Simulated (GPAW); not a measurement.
Here is a GPAW 26.7.0 calculation.

run.py

```python
from ase import Atoms
from ase.eos import EquationOfState
from ase.io import Trajectory
from ase.units import GPa
from gpaw import GPAW, PW, setup_paths

setup_paths.insert(0, '.')

atoms = Atoms(['Cd', 'Cd', 'S'],
              cell=[[3.962670049, 0.0, 0.0],
                    [-1.9813350245, 3.4317729293, 0.0],
                    [0.0, 0.0, 5.809192]],
              scaled_positions=[[0.3333333333, 0.6666666667, 0.932717],
                                [0.6666666667, 0.3333333333, 0.578735],
                                [0.3333333333, 0.6666666667, 0.365705]],
              pbc=True)

traj = Trajectory('eos.traj', 'w')
volumes, energies = [], []
for x in [0.94, 0.96, 0.98, 1.0, 1.02, 1.04, 1.06]:
    a = atoms.copy()
    a.set_cell(atoms.cell * x**(1 / 3), scale_atoms=True)
    calc = GPAW(mode=PW(600),
                xc='PBEsol',
                kpts={'size': (6, 6, 4), 'gamma': True},
                occupations={'name': 'fermi-dirac', 'width': 0.05},
                nbands=26,
                convergence={'density': 1e-05, 'energy': 1e-05},
                maxiter=150,
                txt=f'eos-{x:.2f}.txt')
    a.calc = calc
    energies.append(a.get_potential_energy(force_consistent=True))
    volumes.append(a.get_volume())
    p = -a.get_stress()[:3].mean() / GPa
    calc.write(f'eos-{x:.2f}.gpw')
    traj.write(a)
    print(f'{x:.2f} {volumes[-1]:10.4f} A^3 {energies[-1]:14.6f} eV {p:9.3f} GPa', flush=True)

v0, e0, B = EquationOfState(volumes, energies, eos='birchmurnaghan').fit()
print(f'V0 = {v0:.4f} A^3, E0 = {e0:.6f} eV, B0 = {B / GPa:.2f} GPa')
```

Potentials or basis: PAW data sets generated in the run's folder for this functional, pw.

The run is started by

```sh
$ gpaw-setup -f PBEsol Cd S
$ OMP_NUM_THREADS=1 python run.py
```

Problem. Estimate the bulk modulus at fixed shape and positions.

Solution. 53 GPa (rough).

Problem. Predict the equilibrium volume.

Solution. 24.44 Å³/atom (rough: see the caveat).

Energy against volume, from the lowest point:
```csv
volume (Å³/atom),energy (meV/atom)
24.753,0.00
25.280,3.82
25.806,10.72
26.333,20.30
26.860,32.28
27.386,46.33
27.913,62.21
```

Caveat: the minimum lies near or beyond the end of the volumes run; the cell was scaled at fixed shape and fractional positions, which overstates the stiffness of a crystal with free parameters, most of all of layers and chains.

A run of the PBEsol equation of state behind this (3 atoms in its input) took 4.8 min on one thread of Intel Xeon at 2.7 GHz. The host was shared, so the time is rough.
